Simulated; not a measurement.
# Si2W3: sliding across a plane

The task, for Si2W3: slide the crystal rigidly across a (1 0 0) plane.

Computed with an electronic-structure code (DFT PBE, scalar-relativistic, plane waves, PAW, unless a step's input says otherwise).

2 further runs of the same task are left out: 2 set aside as unsound or not needed. Runs told in other sessions of the task aren't counted.

## Step 1: The structure to begin with

The structure is tetragonal, space group P4/mbm (No. 127). Conventional cell: a = 6.630 Å, b = 6.630 Å, c = 3.312 Å, α = 90.00°, β = 90.00°, γ = 90.00°. Si (site symmetry m2m) has 1 Si at 2.52 Å and 8 W at 2.55 to 2.58 Å in its first shell of neighbours. W (site symmetry 4/m) has 4 Si at 2.58 Å in its first shell of neighbours. W (site symmetry m2m) has 6 Si at 2.55 to 2.56 Å in its first shell of neighbours.

Structure file:

```
Si W
1.0
     0.00000   -6.63003    0.00000
     0.00000    0.00000   -3.31232
    13.26007    0.00000    0.00000
Si W
8 12
Cartesian
  0.8900 -2.4250 -3.3123
  7.5200 -2.4250 -3.3123
  5.7401 -4.2050 0.0000
  12.3701 -4.2050 0.0000
  4.2050 -0.8900 0.0000
  10.8350 -0.8900 0.0000
  2.4250 -5.7401 0.0000
  9.0551 -5.7401 0.0000
  3.3150 -3.3150 -3.3123
  9.9451 -3.3150 -3.3123
  6.6300 0.0000 0.0000
  0.0000 0.0000 0.0000
  4.3726 -5.5725 -1.6562
  11.0026 -5.5725 -1.6562
  2.2574 -1.0576 -1.6562
  8.8875 -1.0576 -1.6562
  1.0576 -4.3726 -1.6562
  7.6876 -4.3726 -1.6562
  5.5725 -2.2574 -1.6562
  12.2025 -2.2574 -1.6562
```

It goes back to an entry of the Materials Project, which need not be the stable form.

It is built from the cell relaxed beforehand with the same method (14.56 Å³/atom).

## Step 2: Zero of energy

The cell is repeated 2 times, 20 atoms in all. Reference values: F = -129704.1206 eV; pressure -0.01 GPa; largest force 0.023 eV/Å; gap on the mesh none (metal). It was computed beforehand with the settings of the runs below.

## Step 3: Setting up sliding across a plane

The cut lies on the cell's a–b face, a (1 0 0) plane of area 21.96 Å², between layers 1.20 Å apart (Si, W below, Si, W above); the cell is 13.3 Å thick. Vector c is tilted by f times 0·a + 1·b (length 3.312 Å) with the atoms' Cartesian places fixed: one unrelaxed fault per cell.

## Step 4: Point f = 0.200

The input, input.yaml:

```yaml
crystal:
  lattice:
    - [0.0, -6.6300343037, 0.0]
    - [0.0, 0.0, -3.3123213854]
    - [13.2600686075, 0.0, -0.6624642771]
  atoms:
    - { symbol: Si, position: [0.3657670118, 0.8615767012, 0.6921164941] }
    - { symbol: Si, position: [0.3657670118, 0.9615767012, 0.1921164941] }
    - { symbol: Si, position: [0.6342329882, -0.0115767012, 0.0578835059] }
    - { symbol: Si, position: [0.6342329882, -0.1115767012, 0.5578835059] }
    - { symbol: Si, position: [0.1342329882, -0.1884232988, 0.9421164941] }
    - { symbol: Si, position: [0.1342329882, -0.0884232988, 0.4421164941] }
    - { symbol: Si, position: [0.8657670118, -0.1615767012, 0.8078835059] }
    - { symbol: Si, position: [0.8657670118, -0.0615767012, 0.3078835059] }
    - { symbol: W, position: [0.5, 0.825, 0.875] }
    - { symbol: W, position: [0.5, 0.925, 0.375] }
    - { symbol: W, position: [0.0, -0.025, 0.125] }
    - { symbol: W, position: [0.0, -0.125, 0.625] }
    - { symbol: W, position: [0.8404880297, 0.309048803, 0.9547559851] }
    - { symbol: W, position: [0.8404880297, 0.409048803, 0.4547559851] }
    - { symbol: W, position: [0.1595119703, 0.340951197, 0.7952440149] }
    - { symbol: W, position: [0.1595119703, 0.440951197, 0.2952440149] }
    - { symbol: W, position: [0.6595119703, 0.359048803, 0.7047559851] }
    - { symbol: W, position: [0.6595119703, 0.459048803, 0.2047559851] }
    - { symbol: W, position: [0.3404880297, 0.490951197, 0.0452440149] }
    - { symbol: W, position: [0.3404880297, 0.390951197, 0.5452440149] }
basis:
  ecutwfc: 420
kpoints:
  mp_grid: { grid: [6, 12, 3] }
hamiltonian:
  xc: pbe
scf:
  occupations: { method: gaussian, width: 0.15 }
output:
  forces: true
  stress: true
  eigenvalues: true
```

Command:

```
$ dft run input.yaml --threads 2 --pin off --max-ram 5120MiB --backend cpu --events-out ev --progress --plain --runs-dir out
```

What it wrote, cut to the lines that bear on the results:

```text
Warning: RAYON_NUM_THREADS=2 ignored (pool sized by the plan → 2); use --threads N
[...]
Pseudopotentials: kind: paw
Pseudopotential: Si, paw, valence charge 4, recommended cutoff 420 eV (normal), Si.paw
Pseudopotential: W, paw, valence charge 14, recommended cutoff 420 eV (normal), W.paw
Functional definition: PBE
[...]
Crystal: 20 atoms, lattice volume = 291.202 Å³
Basis set: ecut = 420 eV, 5713 PW (Γ), exchange–correlation on 90×48×180 points (8 copies of the dense FFT grid, shifted against one another)
Bands: 120, of which v1, the nominal top of the filled ones, is band 100 counted from 1 (99 counted from 0)
Symmetry: 2 space group operations
Space group: P21 (ITA 4), of the structure as read, at distance tolerance 6.6e-5 Å
k-points: 76 of 216 (time reversal used)
[...]
SCF iter   1: F=—  HF=-129701.826496 eV  |F-HF|=—  |Δ(HF+E_count)|=         —  Δρ=7.93e-3  dr2=1.94e-1  ethr=1.77e-3  ⟨swp⟩=6.1  Hψ=35761  notcnv=0
[...]
SCF iter   7: F=-129701.790464 eV  HF=-129701.790464 eV  |F-HF|=3.25e-9  |Δ(HF+E_count)|=   3.94e-8  Δρ=1.11e-6  dr2=5.41e-9  ethr=5.00e-11  ⟨swp⟩=10.0  Hψ=35767  notcnv=0
[...]
SCF converged after 7 iterations
Free energy (F): -129701.790464 eV
[...]
E sigma→0 (E₀):  -129701.728138 eV
Entropy (-TS):   -0.124651 eV (-6.233 meV/atom)
Fermi energy:    19.226177 eV
[...]
--- Forces (eV/Å), atoms counted from 1 ---
  atom   1  Si    -0.07174717    -0.00455761    -0.00046872
  atom   2  Si     0.05119335    -0.00990219     0.14863283
  atom   3  Si     2.40287539     2.65576437     3.18523982
  atom   4  Si     0.00972718    -0.04870567     0.02085002
  atom   5  Si    -2.40287539     2.65576437    -3.18523982
  atom   6  Si    -0.00972718    -0.04870567    -0.02085002
  atom   7  Si    -0.05119335    -0.00990219    -0.14863283
  atom   8  Si     0.07174717    -0.00455761     0.00046872
[...]
--- Stress (GPa, compression-positive) ---
        6.842761       0.000000       6.918961
        0.000000       4.645045       0.000000
        6.918961       0.000000       1.553866
  P = ⅓ Tr σ = 4.3472 GPa (43.472 kbar)
--- Band table (eV; the first three rows and the last of 76) ---
[...]
```

It took 2.1 min on 2 threads of Intel Xeon at 2.70GHz, shared host; peak memory 1.9 GiB.

## Step 5: f = 0.400

The input, input.yaml:

```yaml
crystal:
  lattice:
    - [0.0, -6.6300343037, 0.0]
    - [0.0, 0.0, -3.3123213854]
    - [13.2600686075, 0.0, -1.3249285542]
  atoms:
    - { symbol: Si, position: [0.3657670118, 0.7231534024, 0.6921164941] }
    - { symbol: Si, position: [0.3657670118, 0.9231534024, 0.1921164941] }
    - { symbol: Si, position: [0.6342329882, -0.0231534024, 0.0578835059] }
    - { symbol: Si, position: [0.6342329882, -0.2231534024, 0.5578835059] }
    - { symbol: Si, position: [0.1342329882, -0.3768465976, 0.9421164941] }
    - { symbol: Si, position: [0.1342329882, -0.1768465976, 0.4421164941] }
    - { symbol: Si, position: [0.8657670118, -0.3231534024, 0.8078835059] }
    - { symbol: Si, position: [0.8657670118, -0.1231534024, 0.3078835059] }
    - { symbol: W, position: [0.5, 0.65, 0.875] }
    - { symbol: W, position: [0.5, 0.85, 0.375] }
    - { symbol: W, position: [0.0, -0.05, 0.125] }
    - { symbol: W, position: [0.0, -0.25, 0.625] }
    - { symbol: W, position: [0.8404880297, 0.118097606, 0.9547559851] }
    - { symbol: W, position: [0.8404880297, 0.318097606, 0.4547559851] }
    - { symbol: W, position: [0.1595119703, 0.181902394, 0.7952440149] }
    - { symbol: W, position: [0.1595119703, 0.381902394, 0.2952440149] }
    - { symbol: W, position: [0.6595119703, 0.218097606, 0.7047559851] }
    - { symbol: W, position: [0.6595119703, 0.418097606, 0.2047559851] }
    - { symbol: W, position: [0.3404880297, 0.481902394, 0.0452440149] }
    - { symbol: W, position: [0.3404880297, 0.281902394, 0.5452440149] }
basis:
  ecutwfc: 420
kpoints:
  mp_grid: { grid: [6, 12, 3] }
hamiltonian:
  xc: pbe
scf:
  occupations: { method: gaussian, width: 0.15 }
output:
  forces: true
  stress: true
  eigenvalues: true
```

Command:

```
$ dft run input.yaml --threads 2 --pin off --max-ram 5120MiB --backend cpu --events-out ev --progress --plain --runs-dir out
```

What it wrote, cut to the lines that bear on the results:

```text
Warning: RAYON_NUM_THREADS=2 ignored (pool sized by the plan → 2); use --threads N
[...]
Pseudopotentials: kind: paw
Pseudopotential: Si, paw, valence charge 4, recommended cutoff 420 eV (normal), Si.paw
Pseudopotential: W, paw, valence charge 14, recommended cutoff 420 eV (normal), W.paw
Functional definition: PBE
[...]
Crystal: 20 atoms, lattice volume = 291.202 Å³
Basis set: ecut = 420 eV, 5709 PW (Γ), exchange–correlation on 90×48×180 points (8 copies of the dense FFT grid, shifted against one another)
Bands: 120, of which v1, the nominal top of the filled ones, is band 100 counted from 1 (99 counted from 0)
Symmetry: 2 space group operations
Space group: P21 (ITA 4), of the structure as read, at distance tolerance 6.6e-5 Å
k-points: 76 of 216 (time reversal used)
[...]
SCF converged after 7 iterations
Free energy (F): -129696.456992 eV
[...]
E sigma→0 (E₀):  -129696.390108 eV
Entropy (-TS):   -0.133768 eV (-6.688 meV/atom)
Fermi energy:    19.111852 eV
[...]
--- Forces (eV/Å), atoms counted from 1 ---
  atom   1  Si    -0.15957355     0.07252232     0.00588124
  atom   2  Si    -0.18179694    -0.19549794     0.09804074
  atom   3  Si     7.57809563     8.66054273     2.86995230
  atom   4  Si    -0.00648729    -0.06874408     0.00316928
  atom   5  Si    -7.57809563     8.66054273    -2.86995230
  atom   6  Si     0.00648729    -0.06874408    -0.00316928
  atom   7  Si     0.18179694    -0.19549794    -0.09804074
  atom   8  Si     0.15957355     0.07252232    -0.00588124
[...]
--- Stress (GPa, compression-positive) ---
       20.006994       0.000000       6.116327
        0.000000      15.354798       0.000000
        6.116327       0.000000       0.856514
  P = ⅓ Tr σ = 12.0728 GPa (120.728 kbar)
--- Band table (eV; the first three rows and the last of 76) ---
[...]
```

Run time: 2.1 min. Hardware: 2 threads of Intel Xeon at 2.70GHz, shared host; peak memory 1.9 GiB.

[end of part 1 of 2]
